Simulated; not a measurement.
**C₄H₁₁F₂GaSi: single points with varied inputs**

How do the results and run time of C₄H₁₁F₂GaSi respond when the settings are drawn wide?

Method: the settings change from run to run; program: unnamed code, Gaussian basis.

**1. The geometry**

The structure was relaxed beforehand with PBE0-D4 in a triple-zeta def2 set.

19 atoms, charge 0, spin multiplicity 1.

Atoms are counted from 1 here; the program's logs count them from 0.

Bond lengths: C1–Si2 1.875 Å, C1–H9 1.093 Å, C1–H10 1.093 Å, C1–H11 1.095 Å, Si2–C3 1.871 Å, Si2–C4 1.869 Å, Si2–C5 1.889 Å, C3–H12 1.094 Å, C3–H13 1.093 Å, C3–H14 1.093 Å, C4–H15 1.093 Å, C4–H16 1.094 Å, C4–H17 1.093 Å, C5–Ga6 1.927 Å, C5–H18 1.093 Å, C5–H19 1.094 Å, Ga6–F7 1.748 Å, Ga6–F8 1.752 Å. Angles: Si2–C1–H9 110.8°, Si2–C1–H10 111.6°, Si2–C1–H11 112.0°, H9–C1–H10 107.6°, H9–C1–H11 106.8°, H10–C1–H11 107.8°, C1–Si2–C3 110.0°, C1–Si2–C4 110.0°, C1–Si2–C5 108.4°, C3–Si2–C4 110.9°, C3–Si2–C5 109.1°, C4–Si2–C5 108.3°, Si2–C3–H12 110.9°, Si2–C3–H13 111.2°, Si2–C3–H14 111.1°, H12–C3–H13 107.8°, H12–C3–H14 107.8°, H13–C3–H14 107.9° and more.

**2. B97M-V/def2-TZVPD**

Input file in.yaml:

```yaml
crystal:
  periodic: [false, false, false]
  atoms:
    - {symbol: C, position_ang: [0.934302, -0.872528, -1.313378]}
    - {symbol: Si, position_ang: [0.294217, -0.205207, 0.318209]}
    - {symbol: C, position_ang: [1.680716, -0.143376, 1.573083]}
    - {symbol: C, position_ang: [-1.115711, -1.266084, 0.935268]}
    - {symbol: C, position_ang: [-0.359929, 1.543372, 0.032178]}
    - {symbol: Ga, position_ang: [-1.548431, 1.597608, -1.484154]}
    - {symbol: F, position_ang: [-1.250125, 2.423689, -2.995879]}
    - {symbol: F, position_ang: [-3.067121, 0.727099, -1.559864]}
    - {symbol: H, position_ang: [1.397544, -1.853410, -1.176770]}
    - {symbol: H, position_ang: [1.685529, -0.210099, -1.752195]}
    - {symbol: H, position_ang: [0.131307, -1.000884, -2.047146]}
    - {symbol: H, position_ang: [2.070636, -1.145479, 1.771989]}
    - {symbol: H, position_ang: [2.510021, 0.473379, 1.217068]}
    - {symbol: H, position_ang: [1.334652, 0.274697, 2.521926]}
    - {symbol: H, position_ang: [-1.484052, -0.909447, 1.900993]}
    - {symbol: H, position_ang: [-1.956072, -1.257495, 0.235383]}
    - {symbol: H, position_ang: [-0.796165, -2.303637, 1.064191]}
    - {symbol: H, position_ang: [0.453450, 2.249035, -0.154518]}
    - {symbol: H, position_ang: [-0.914766, 1.878755, 0.913626]}
basis:
  gaussian: {orbitals: def2-TZVPD}
hamiltonian: {xc: {name: B97M-V}}
output: {forces: true}
```

Launch:

```bash
dft run in.yaml --threads 4 --pin off --events-out ev --progress --plain --max-ram 66560MiB --backend cuda --devices 0, --max-vram 37GiB
```

The log of the run, cut to the lines that bear on the results:

```text
Functional definition: B97M-V
  name "B97M-V"
  cite "Mardirossian & Head-Gordon, J. Chem. Phys. 142, 074111 (2015) doi:10.1063/1.4907719"
  cite "Becke, J. Chem. Phys. 107, 8554 (1997) doi:10.1063/1.475007"
  cite "Vydrov & Van Voorhis, J. Chem. Phys. 133, 244103 (2010) doi:10.1063/1.3521275"
  # Of w^i u^j: cxij and so on, Table III.
[...]
  gx(w, u) = cx00 + cx01*u + cx02*u^2 + (cx10 + cx11*u)*w
  gss(w, u) = css00 + css02*u^2 + css10*w + (css32*w^3 + css42*w^4)*u^2
  gos(w, u) = cos00 + cos01*u + cos03*u^3 + cos10*w + cos32*w^3*u^2
[...]
      + integral(e_c_pw_mod_opposite_spin*gos(b97_w_opposite, b97_u_opposite)) + vv10(b, c)
2302 factors; their error is unknown
[...]
mean field -70011.72164002 eV, -2572.8833146213 hartree, gradient 6.4e-5 eV, S^2 0.000000; 0 other end points of the search recorded, 0 dependent functions left out
[...]
reference -70011.72174627 eV, -2572.8833185259 hartree; 49, 49 occupied and 375, 375 virtual orbitals, 2302 factors
Total energy: -70011.72174627 eV, -2572.8833185259 hartree
Atom 0 at     0.934302    -0.872528    -1.313378 Å, force     0.004896     0.006423     0.029265 eV/Å
Atom 1 at     0.294217    -0.205207     0.318209 Å, force     0.008953    -0.019581     0.019458 eV/Å
Atom 2 at     1.680716    -0.143376     1.573083 Å, force    -0.009176    -0.004377    -0.009909 eV/Å
Atom 3 at    -1.115711    -1.266084     0.935268 Å, force     0.020558     0.015526    -0.004456 eV/Å
Atom 4 at    -0.359929     1.543372     0.032178 Å, force     0.083809    -0.034922     0.094528 eV/Å
Atom 5 at    -1.548431     1.597608    -1.484154 Å, force    -0.081274     0.038692    -0.081613 eV/Å
Atom 6 at    -1.250125     2.423689    -2.995879 Å, force    -0.014735    -0.047604     0.058780 eV/Å
Atom 7 at    -3.067121     0.727099    -1.559864 Å, force     0.076439     0.030916     0.000522 eV/Å
Atom 8 at     1.397544    -1.853410    -1.176770 Å, force    -0.058824     0.136073    -0.050134 eV/Å
Atom 9 at     1.685529    -0.210099    -1.752195 Å, force    -0.102883    -0.111042     0.039039 eV/Å
Atom 10 at     0.131307    -1.000884    -2.047146 Å, force     0.115424     0.017577     0.077065 eV/Å
Atom 11 at     2.070636    -1.145479     1.771989 Å, force    -0.037039     0.153240    -0.009947 eV/Å
Atom 12 at     2.510021     0.473379     1.217068 Å, force    -0.105141    -0.093030     0.075562 eV/Å
Atom 13 at     1.334652     0.274697     2.521926 Å, force     0.075964    -0.062662    -0.126230 eV/Å
Atom 14 at    -1.484052    -0.909447     1.900993 Å, force     0.032726    -0.070793    -0.134880 eV/Å
Atom 15 at    -1.956072    -1.257495     0.235383 Å, force     0.103455    -0.016648     0.110023 eV/Å
Atom 16 at    -0.796165    -2.303637     1.064191 Å, force    -0.073614     0.140748    -0.010665 eV/Å
Atom 17 at     0.453450     2.249035    -0.154518 Å, force    -0.113761    -0.062335     0.033469 eV/Å
Atom 18 at    -0.914766     1.878755     0.913626 Å, force     0.074223    -0.016200    -0.109878 eV/Å
Dipole moment:     0.528335    -0.119235     0.660197 e Å
```

Run time: 7 s. Hardware: 1 × H100 (card shared with other runs) with 4 threads of AMD EPYC 7R13, shared host; peak host memory 1 GiB.

Largest force 0.160 eV/Å, dipole 4.10 D.

**3. r2SCANh/cc-pVTZ-DK**

This run has a point charge of 0.50 e beside it.

Edit in.yaml of step 2 so:

```diff
@@ -23,4 +23,3 @@
 basis:
-  gaussian: {orbitals: def2-TZVPD}
-hamiltonian: {xc: {name: B97M-V}}
-output: {forces: true}
+  gaussian: {orbitals: cc-pVTZ-DK, point_charges: [{charge: 0.50, position_ang: [5.440, 0.761, 0.685]}]}
+hamiltonian: {xc: {name: r2SCANh}}
```

Launched as before.

The log of the run, cut to the lines that bear on the results:

```text
Functional definition: r2SCANh
  name "r2SCANh"
  cite "Bursch, Neugebauer, Ehlert & Grimme, J. Chem. Phys. 156, 134105 (2022) doi:10.1063/5.0086040"
  cite "Furness, Kaplan, Ning, Perdew & Sun, J. Phys. Chem. Lett. 11, 8208 (2020) doi:10.1021/acs.jpclett.0c02405"
  cite "Furness, Kaplan, Ning, Perdew & Sun, J. Phys. Chem. Lett. 11, 9248 (2020) doi:10.1021/acs.jpclett.0c03077"
  parent r2scan
[...]
2258 factors; their error is unknown
[...]
mean field -70558.59331394 eV, -2592.9804779548 hartree, gradient 2.0e-5 eV, S^2 0.000000; 0 other end points of the search recorded, 0 dependent functions left out
reference -70558.59333101 eV, -2592.9804785822 hartree; 49, 49 occupied and 362, 362 virtual orbitals, 2258 factors
Total energy: -70558.59333101 eV, -2592.9804785822 hartree
Relativity: scalar
```

Run time: 5 s. Hardware: 1 × H100 (card shared with other runs) with 4 threads of AMD EPYC 7R13, shared host.

**4. SPW92/aug-pcseg-2**

Edit in.yaml of step 3 so:

```diff
@@ -23,3 +23,3 @@
 basis:
-  gaussian: {orbitals: cc-pVTZ-DK, point_charges: [{charge: 0.50, position_ang: [5.440, 0.761, 0.685]}]}
-hamiltonian: {xc: {name: r2SCANh}}
+  gaussian: {orbitals: aug-pcseg-2}
+hamiltonian: {xc: {name: SPW92}}
```

The command is unchanged.

The log of the run:

```text
Functional definition: SPW92
  name "SPW92"
  cite "Dirac, Proc. Camb. Phil. Soc. 26, 376 (1930) doi:10.1017/S0305004100016108"
  cite "Slater, Phys. Rev. 81, 385 (1951) doi:10.1103/PhysRev.81.385"
  cite "Perdew & Wang, Phys. Rev. B 45, 13244 (1992) doi:10.1103/PhysRevB.45.13244"
  exchange = slater_x
  correlation = pw_c
2659 factors; their error is unknown
mean field evaluation 1: about -69797.0211 eV, gradient 1.4e2 eV
mean field evaluation 2: about -69706.6503 eV, gradient 2.3e2 eV
mean field evaluation 4: about -69836.7008 eV, gradient 2.1e1 eV
mean field evaluation 8: about -69837.6102 eV, gradient 2.8e-1 eV
mean field evaluation 16: about -69837.5188 eV, gradient 2.9e-3 eV
mean field -69837.51884176 eV, -2566.4814798644 hartree, gradient 4.7e-5 eV, S^2 0.000000; 0 other end points of the search recorded, 0 dependent functions left out
reference -69837.51892846 eV, -2566.4814830505 hartree; 49, 49 occupied and 589, 589 virtual orbitals, 2659 factors
Total energy: -69837.51892846 eV, -2566.4814830505 hartree
```

Run time: 8 s. Hardware: 1 × H100 (card shared with other runs) with 4 threads of AMD EPYC 7R13, shared host; peak host memory 1.2 GiB.

**5. revPBE0/def2-mTZVPP**

Set apart from the defaults: charge +1, multiplicity 2, restricted open-shell orbitals, D4 dispersion, high accuracy.

Edit in.yaml of step 4 so:

```diff
@@ -23,3 +23,7 @@
 basis:
-  gaussian: {orbitals: aug-pcseg-2}
-hamiltonian: {xc: {name: SPW92}}
+  gaussian: {orbitals: def2-mTZVPP}
+total_charge: 1
+magnetization: {spin_polarized: false, initial_magnetization: 1}
+hamiltonian: {xc: {name: revPBE0}, dispersion: d4}
+accuracy: high
+output: {forces: true}
```

Launch:

```bash
dft run in.yaml --threads 4 --pin off --events-out ev --progress --plain --max-ram 66560MiB --backend cpu
```

The log of the run, cut to the lines that bear on the results:

```text
Functional definition: revPBE0
  name "revPBE0"
  cite "Zhang & Yang, Phys. Rev. Lett. 80, 890 (1998) doi:10.1103/PhysRevLett.80.890"
  cite "Adamo & Barone, J. Chem. Phys. 110, 6158 (1999) doi:10.1063/1.478522"
  cite "Perdew, Burke & Ernzerhof, Phys. Rev. Lett. 77, 3865 (1996) doi:10.1103/PhysRevLett.77.3865"
[...]
5236 factors; integrals over basis functions are off by at most 1.0e-7 eV
[...]
mean field -70004.84810751 eV, -2572.6307169607 hartree, gradient 3.4e-8 eV, S^2 0.750000; 7 other end points of the search recorded, 0 dependent functions left out
[...]
reference -70004.84811234 eV, -2572.6307171381 hartree; 49, 48 occupied and 193, 194 virtual orbitals, 5236 factors
Total energy: -70005.88273412 eV, -2572.6687387873 hartree
Atom 0 at     0.934302    -0.872528    -1.313378 Å, force     0.773921    -0.394328    -0.423600 eV/Å
[...]
Atom 9 at     1.685529    -0.210099    -1.752195 Å, force     0.079815     0.111097     0.123507 eV/Å
Atom 10 at     0.131307    -1.000884    -2.047146 Å, force    -0.272211     0.008228     0.218850 eV/Å
Atom 11 at     2.070636    -1.145479     1.771989 Å, force    -0.411507    -0.406491    -0.521751 eV/Å
Atom 12 at     2.510021     0.473379     1.217068 Å, force    -0.048524     0.033927    -0.103128 eV/Å
Atom 13 at     1.334652     0.274697     2.521926 Å, force    -0.456076     0.145020    -0.156673 eV/Å
Atom 14 at    -1.484052    -0.909447     1.900993 Å, force    -0.055684     0.082652     0.041181 eV/Å
Atom 15 at    -1.956072    -1.257495     0.235383 Å, force    -0.088877    -0.059050    -0.004274 eV/Å
Atom 16 at    -0.796165    -2.303637     1.064191 Å, force     0.045868    -0.050236    -0.081659 eV/Å
Atom 17 at     0.453450     2.249035    -0.154518 Å, force    -0.015051     0.183598    -0.063290 eV/Å
Atom 18 at    -0.914766     1.878755     0.913626 Å, force    -0.298034     0.242609    -0.121340 eV/Å
Dipole moment:     1.288241    -0.418785     1.327252 e Å
```

It took 83 s on 4 threads of AMD EPYC 7R13, shared host; peak memory 2.6 GiB.

Largest force 2.744 eV/Å.

**6. wB97M-V/def2-mTZVPP**

This run has the search for lower states set to full.

Edit in.yaml of step 5 so:

```diff
@@ -24,6 +24,4 @@
   gaussian: {orbitals: def2-mTZVPP}
-total_charge: 1
-magnetization: {spin_polarized: false, initial_magnetization: 1}
-hamiltonian: {xc: {name: revPBE0}, dispersion: d4}
-accuracy: high
+hamiltonian: {xc: {name: wB97M-V}}
+scf: {lower_state_search: full}
 output: {forces: true}
```

Same command.

The log of the run, cut to the lines that bear on the results:

```text
Functional definition: wB97M-V
  name "wB97M-V"
  cite "Mardirossian & Head-Gordon, J. Chem. Phys. 144, 214110 (2016) doi:10.1063/1.4952647"
  cite "Becke, J. Chem. Phys. 107, 8554 (1997) doi:10.1063/1.475007"
  cite "Vydrov & Van Voorhis, J. Chem. Phys. 133, 244103 (2010) doi:10.1063/1.3521275"
  # Of w^i u^j: cxij and so on, Table III.
[...]
  gx(w, u) = 1 - cx + cx01*u + cx10*w
  gss(w, u) = css00 + css04*u^4 + css10*w + css20*w^2 + css43*w^4*u^3
  gos(w, u) = cos00 + cos10*w + (cos20 + cos21*u)*w^2 + (cos60 + cos61*u)*w^6
[...]
      + integral(e_c_pw_mod_opposite_spin*gos(b97_w_opposite, b97_u_opposite)) + vv10(b, c)
2232 factors; integrals over basis functions are off by at most 1.3e-3 eV
569 factors; integrals over basis functions are off by at most 6.6e-6 eV
[...]
Atom 9 at     1.685529    -0.210099    -1.752195 Å, force    -0.004213    -0.007499    -0.004339 eV/Å
Atom 10 at     0.131307    -1.000884    -2.047146 Å, force     0.000364    -0.004673    -0.009221 eV/Å
Atom 11 at     2.070636    -1.145479     1.771989 Å, force     0.003572     0.019042     0.006594 eV/Å
Atom 12 at     2.510021     0.473379     1.217068 Å, force    -0.003871    -0.008587     0.010866 eV/Å
Atom 13 at     1.334652     0.274697     2.521926 Å, force     0.012188    -0.004703    -0.005996 eV/Å
Atom 14 at    -1.484052    -0.909447     1.900993 Å, force    -0.004419    -0.009242    -0.008983 eV/Å
Atom 15 at    -1.956072    -1.257495     0.235383 Å, force    -0.007148    -0.004858     0.001168 eV/Å
Atom 16 at    -0.796165    -2.303637     1.064191 Å, force    -0.014178     0.007469    -0.000335 eV/Å
Atom 17 at     0.453450     2.249035    -0.154518 Å, force     0.001326    -0.003932     0.020550 eV/Å
Atom 18 at    -0.914766     1.878755     0.913626 Å, force     0.020167     0.004000     0.001101 eV/Å
Dipole moment:     0.519696    -0.107038     0.657136 e Å
```

Wall time 19 s (4 threads of AMD EPYC 7R13, shared host); peak memory 1.3 GiB.

Largest force 0.237 eV/Å, dipole 4.06 D.

(Part 1 of 2 ends here.)
